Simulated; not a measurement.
# GaSiH₃ (singlet): PBE-QIDH, RKS PBE0, RPA-PBE over vertical spin and charge gaps and displaced geometries, cc-pVDZ

Aim: run GaSiH₃ (singlet) with these functionals over vertical spin and charge gaps and displaced geometries, and hold them against the top wave-function level at the same points.

Method: cc-pVDZ, all electrons in the functionals, frozen cores in the correlation of double hybrids and RPA; program: unnamed code, Gaussian basis.

The runs, in order: PBE-QIDH, RKS PBE0, RPA-PBE, at charge 0, singlet; charge 0, triplet; charge 1, doublet; displaced geometry v1; displaced geometry v2 (not every functional at every point).

17 further runs of the same task are left out: 1 for a known fault of the program, 7 that didn't finish, 9 set aside as unsound or not needed.

## Step 1: The system

The geometry is a PBE0/def2-TZVP stationary point (not a proven minimum). No spin-orbit coupling is included. The filled d shell of Ga may be among the frozen orbitals whatever the setting's name suggests; the logs give the count.

5 atoms, charge 0, spin multiplicity 1.

Atoms are counted from 1 here; the program's logs count them from 0.

Bond lengths: Si1–Ga2 2.530 Å, Si1–H3 1.527 Å, Ga2–H4 1.582 Å, Ga2–H5 1.583 Å. Angles: Ga2–Si1–H3 91.5°, Si1–Ga2–H4 124.5°, Si1–Ga2–H5 119.7°, H4–Ga2–H5 115.8°.

No dispersion term is added.

The geometry shown and the zero of energy belong to the point charge 0, singlet. The yardstick, RCCSDT(Q), and other wave-function levels (R restricted, U unrestricted, valence and pair active spaces) come from earlier runs.

## Step 2: PBE-QIDH, charge 0, singlet

Input file in.yaml:

```yaml
crystal:
  periodic: [false, false, false]
  atoms:
    - {symbol: Si, position_ang: [0.000000, -0.091539, 1.814482]}
    - {symbol: Ga, position_ang: [0.000000, 0.015718, -0.713702]}
    - {symbol: H, position_ang: [0.000000, 1.431644, 1.919982]}
    - {symbol: H, position_ang: [0.000000, 1.356491, -1.553803]}
    - {symbol: H, position_ang: [0.000000, -1.324715, -1.555955]}
basis:
  gaussian: {orbitals: cc-pVDZ}
magnetization: {spin_polarized: true, initial_magnetization: 0}
hamiltonian: {xc: {name: PBE-QIDH}}
correlation: {electrons: outside_noble_gas}
```

Run with:

```console
$ dft run in.yaml --threads 1 --pin off --events-out ev --progress --plain --max-ram 2393MiB
```

Standard output:

```text
Functional definition: PBE-QIDH
  name "PBE-QIDH"
  cite "Brémond, Sancho-García, Pérez-Jiménez & Adamo, J. Chem. Phys. 141, 031101 (2014) doi:10.1063/1.4890314"
  cite "Perdew, Burke & Ernzerhof, Phys. Rev. Lett. 77, 3865 (1996) doi:10.1103/PhysRevLett.77.3865"
  parameter a = 3^(-1/3)
  parameter c = 1/3
  exchange = (1 - a)*pbe_x + a*exact_x
  correlation = (1 - c)*pbe_c + c*(mp2_os + mp2_ss)
636 factors; integrals over basis functions are off by at most 1.3e-3 eV
mean field evaluation 1: about -60275.0638 eV, gradient 5.8e0 eV
mean field evaluation 2: about -60275.0669 eV, gradient 5.8e0 eV
mean field evaluation 4: about -60275.4433 eV, gradient 4.4e-1 eV
mean field evaluation 8: about -60275.4457 eV, gradient 4.5e-3 eV
mean field evaluation 16: about -60275.5068 eV, gradient 4.1e-1 eV
mean field evaluation 32: about -60275.4457 eV, gradient 3.3e-6 eV
mean field -60275.57747766 eV, -2215.0866160502 hartree, gradient 1.0e-5 eV, S^2 0.556909; 6 other end points of the search recorded, 0 dependent functions left out
19 core orbitals not correlated: weight in the atoms' cores, before any rotation towards them, 0.998 or more for the frozen orbitals, at most 0.001 for the correlated occupied ones
reference -60275.57748942 eV, -2215.0866164825 hartree; 5, 5 occupied and 36, 36 virtual orbitals, 636 factors
second order -4.25635475 eV of doubles, -0.00000000 eV of singles
Total energy: -60276.99627434 eV, -2215.1387558665 hartree
```

It took 10 s on 1 thread of AMD EPYC, shared host.

From the report: ⟨S²⟩ of the determinant 0.557 (pure singlet: 0.00). The determinant is far from a pure spin state, so its energy mixes those of several spin states (harmless only where they are near-degenerate, as at dissociation).

## Step 3: PBE-QIDH, charge 0, triplet

in.yaml: that of step 2 with these lines changed.

```diff
@@ -10,3 +10,3 @@
   gaussian: {orbitals: cc-pVDZ}
-magnetization: {spin_polarized: true, initial_magnetization: 0}
+magnetization: {spin_polarized: true, initial_magnetization: 2}
 hamiltonian: {xc: {name: PBE-QIDH}}
```

The command is unchanged.

Standard output:

```text
Functional definition: PBE-QIDH
  name "PBE-QIDH"
  cite "Brémond, Sancho-García, Pérez-Jiménez & Adamo, J. Chem. Phys. 141, 031101 (2014) doi:10.1063/1.4890314"
  cite "Perdew, Burke & Ernzerhof, Phys. Rev. Lett. 77, 3865 (1996) doi:10.1103/PhysRevLett.77.3865"
  parameter a = 3^(-1/3)
  parameter c = 1/3
  exchange = (1 - a)*pbe_x + a*exact_x
  correlation = (1 - c)*pbe_c + c*(mp2_os + mp2_ss)
636 factors; integrals over basis functions are off by at most 1.3e-3 eV
mean field evaluation 1: about -60274.6938 eV, gradient 6.3e0 eV
mean field evaluation 2: about -60274.6979 eV, gradient 6.3e0 eV
mean field evaluation 4: about -60275.2643 eV, gradient 8.4e-1 eV
mean field evaluation 8: about -60275.2992 eV, gradient 1.4e-1 eV
mean field evaluation 16: about -60275.3014 eV, gradient 3.1e-4 eV
mean field -60275.30138221 eV, -2215.0764697294 hartree, gradient 3.4e-6 eV, S^2 2.011871; 0 other end points of the search recorded, 0 dependent functions left out
19 core orbitals not correlated: weight in the atoms' cores, before any rotation towards them, 0.998 or more for the frozen orbitals, at most 0.001 for the correlated occupied ones
reference -60275.30139428 eV, -2215.0764701731 hartree; 6, 4 occupied and 35, 37 virtual orbitals, 636 factors
second order -4.25182207 eV of doubles, -0.00000000 eV of singles
Total energy: -60276.71866830 eV, -2215.1285540328 hartree
```

It took 3.5 s on 1 thread of AMD EPYC, shared host.

From the report: ⟨S²⟩ of the determinant 2.012 (pure triplet: 2.00).

From charge 0, singlet: +6.4 kcal/mol.

## Step 4: PBE-QIDH, displaced geometry v2

Input file in.yaml:

```yaml
crystal:
  periodic: [false, false, false]
  atoms:
    - {symbol: Si, position_ang: [0.116022, -0.095312, 1.807027]}
    - {symbol: Ga, position_ang: [-0.048853, 0.020319, -0.709563]}
    - {symbol: H, position_ang: [0.027768, 1.403821, 1.915941]}
    - {symbol: H, position_ang: [0.110876, 1.273398, -1.539630]}
    - {symbol: H, position_ang: [0.007818, -1.426941, -1.644665]}
basis:
  gaussian: {orbitals: cc-pVDZ}
magnetization: {spin_polarized: true, initial_magnetization: 0}
hamiltonian: {xc: {name: PBE-QIDH}}
correlation: {electrons: outside_noble_gas}
```

The command is unchanged.

Standard output:

```text
Functional definition: PBE-QIDH
  name "PBE-QIDH"
  cite "Brémond, Sancho-García, Pérez-Jiménez & Adamo, J. Chem. Phys. 141, 031101 (2014) doi:10.1063/1.4890314"
  cite "Perdew, Burke & Ernzerhof, Phys. Rev. Lett. 77, 3865 (1996) doi:10.1103/PhysRevLett.77.3865"
  parameter a = 3^(-1/3)
  parameter c = 1/3
  exchange = (1 - a)*pbe_x + a*exact_x
  correlation = (1 - c)*pbe_c + c*(mp2_os + mp2_ss)
636 factors; integrals over basis functions are off by at most 1.3e-3 eV
mean field evaluation 1: about -60274.8576 eV, gradient 5.9e0 eV
mean field evaluation 2: about -60274.8670 eV, gradient 5.9e0 eV
mean field evaluation 4: about -60275.2636 eV, gradient 4.5e-1 eV
mean field evaluation 8: about -60275.2664 eV, gradient 6.4e-3 eV
mean field evaluation 16: about -60275.2664 eV, gradient 2.6e-5 eV
mean field evaluation 32: about -60275.3916 eV, gradient 4.2e-6 eV
mean field -60275.39163213 eV, -2215.0797863529 hartree, gradient 2.0e-6 eV, S^2 0.542327; 5 other end points of the search recorded, 0 dependent functions left out
19 core orbitals not correlated: weight in the atoms' cores, before any rotation towards them, 0.998 or more for the frozen orbitals, at most 0.001 for the correlated occupied ones
reference -60275.39164385 eV, -2215.0797867836 hartree; 5, 5 occupied and 36, 36 virtual orbitals, 636 factors
second order -4.27109908 eV of doubles, -0.00000000 eV of singles
Total energy: -60276.81534354 eV, -2215.1321067824 hartree
```

Run time: 11 s. Hardware: 1 thread of AMD EPYC, shared host.

From the report: ⟨S²⟩ of the determinant 0.542 (pure singlet: 0.00). The determinant is far from a pure spin state, so its energy mixes those of several spin states (harmless only where they are near-degenerate, as at dissociation).

From charge 0, singlet: +4.2 kcal/mol.

## Step 5: RKS PBE0, charge 0, singlet

Input file in.yaml:

```yaml
crystal:
  periodic: [false, false, false]
  atoms:
    - {symbol: Si, position_ang: [0.000000, -0.091539, 1.814482]}
    - {symbol: Ga, position_ang: [0.000000, 0.015718, -0.713702]}
    - {symbol: H, position_ang: [0.000000, 1.431644, 1.919982]}
    - {symbol: H, position_ang: [0.000000, 1.356491, -1.553803]}
    - {symbol: H, position_ang: [0.000000, -1.324715, -1.555955]}
basis:
  gaussian: {orbitals: cc-pVDZ}
hamiltonian: {xc: {name: PBE0}}
```

The command is unchanged.

Standard output:

```text
Functional definition: PBE0
  name "PBE0"
  cite "Adamo & Barone, J. Chem. Phys. 110, 6158 (1999) doi:10.1063/1.478522"
  cite "Perdew, Burke & Ernzerhof, Phys. Rev. Lett. 77, 3865 (1996) doi:10.1103/PhysRevLett.77.3865"
  parent pbe
  parameter a = 0.25
  parameter kappa = 0.804
  parameter beta = 0.06672455060314922
  exchange = (1 - a)*pbe_x(kappa = kappa, mu = beta*pi^2/3) + a*exact_x
  correlation = pbe_c(beta = beta)
636 factors; integrals over basis functions are off by at most 1.3e-3 eV
mean field evaluation 1: about -60289.9771 eV, gradient 1.1e1 eV
mean field evaluation 2: about -60290.3528 eV, gradient 5.2e0 eV
mean field evaluation 4: about -60290.4554 eV, gradient 1.1e0 eV
mean field evaluation 8: about -60290.4858 eV, gradient 2.9e-2 eV
mean field evaluation 16: about -60290.4858 eV, gradient 1.2e-5 eV
mean field -60290.48581598 eV, -2215.6344873781 hartree, gradient 1.2e-5 eV, S^2 0.000000; 0 other end points of the search recorded, 0 dependent functions left out
reference -60290.48584423 eV, -2215.6344884165 hartree; 24, 24 occupied and 36, 36 virtual orbitals, 636 factors
Total energy: -60290.48584423 eV, -2215.6344884165 hartree
```

Run time: 2 s. Hardware: 1 thread of AMD EPYC, shared host.

## Step 6: RKS PBE0, displaced geometry v1

Input file in.yaml:

```yaml
crystal:
  periodic: [false, false, false]
  atoms:
    - {symbol: Si, position_ang: [0.001641, -0.080578, 1.823726]}
    - {symbol: Ga, position_ang: [0.000808, 0.010537, -0.715611]}
    - {symbol: H, position_ang: [0.048772, 1.485773, 1.875459]}
    - {symbol: H, position_ang: [-0.054005, 1.347806, -1.568523]}
    - {symbol: H, position_ang: [-0.096389, -1.317221, -1.622165]}
basis:
  gaussian: {orbitals: cc-pVDZ}
hamiltonian: {xc: {name: PBE0}}
```

Same command.

Standard output:

```text
Functional definition: PBE0
  name "PBE0"
  cite "Adamo & Barone, J. Chem. Phys. 110, 6158 (1999) doi:10.1063/1.478522"
  cite "Perdew, Burke & Ernzerhof, Phys. Rev. Lett. 77, 3865 (1996) doi:10.1103/PhysRevLett.77.3865"
  parent pbe
  parameter a = 0.25
  parameter kappa = 0.804
  parameter beta = 0.06672455060314922
  exchange = (1 - a)*pbe_x(kappa = kappa, mu = beta*pi^2/3) + a*exact_x
  correlation = pbe_c(beta = beta)
637 factors; integrals over basis functions are off by at most 1.2e-3 eV
mean field evaluation 1: about -60289.9385 eV, gradient 1.1e1 eV
mean field evaluation 2: about -60290.3146 eV, gradient 5.6e0 eV
mean field evaluation 4: about -60290.4464 eV, gradient 1.3e-1 eV
mean field evaluation 8: about -60290.4712 eV, gradient 2.0e-3 eV
mean field -60290.47124292 eV, -2215.6339518282 hartree, gradient 7.6e-5 eV, S^2 0.000000; 0 other end points of the search recorded, 0 dependent functions left out
reference -60290.47127121 eV, -2215.6339528678 hartree; 24, 24 occupied and 36, 36 virtual orbitals, 637 factors
Total energy: -60290.47127121 eV, -2215.6339528678 hartree
```

Run time: 2.4 s. Hardware: 1 thread of AMD EPYC, shared host.

From charge 0, singlet: +0.3 kcal/mol.

## Step 7: RKS PBE0, displaced geometry v2

Input file in.yaml:

```yaml
crystal:
  periodic: [false, false, false]
  atoms:
    - {symbol: Si, position_ang: [0.116022, -0.095312, 1.807027]}
    - {symbol: Ga, position_ang: [-0.048853, 0.020319, -0.709563]}
    - {symbol: H, position_ang: [0.027768, 1.403821, 1.915941]}
    - {symbol: H, position_ang: [0.110876, 1.273398, -1.539630]}
    - {symbol: H, position_ang: [0.007818, -1.426941, -1.644665]}
basis:
  gaussian: {orbitals: cc-pVDZ}
hamiltonian: {xc: {name: PBE0}}
```

Same command.

Standard output:

```text
Functional definition: PBE0
  name "PBE0"
  cite "Adamo & Barone, J. Chem. Phys. 110, 6158 (1999) doi:10.1063/1.478522"
  cite "Perdew, Burke & Ernzerhof, Phys. Rev. Lett. 77, 3865 (1996) doi:10.1103/PhysRevLett.77.3865"
  parent pbe
  parameter a = 0.25
  parameter kappa = 0.804
  parameter beta = 0.06672455060314922
  exchange = (1 - a)*pbe_x(kappa = kappa, mu = beta*pi^2/3) + a*exact_x
  correlation = pbe_c(beta = beta)
636 factors; integrals over basis functions are off by at most 1.3e-3 eV
mean field evaluation 1: about -60289.7921 eV, gradient 1.1e1 eV
mean field evaluation 2: about -60290.1755 eV, gradient 5.5e0 eV
mean field evaluation 4: about -60290.2888 eV, gradient 1.1e0 eV
mean field evaluation 8: about -60290.3183 eV, gradient 1.4e-2 eV
mean field evaluation 16: about -60290.3183 eV, gradient 2.0e-5 eV
mean field -60290.31834433 eV, -2215.6283329085 hartree, gradient 2.0e-5 eV, S^2 0.000000; 0 other end points of the search recorded, 0 dependent functions left out
reference -60290.31837258 eV, -2215.6283339468 hartree; 24, 24 occupied and 36, 36 virtual orbitals, 636 factors
Total energy: -60290.31837258 eV, -2215.6283339468 hartree
```

Run time: 2.1 s. Hardware: 1 thread of AMD EPYC, shared host.

From charge 0, singlet: +3.9 kcal/mol.

(Part 1 of 2 ends here.)
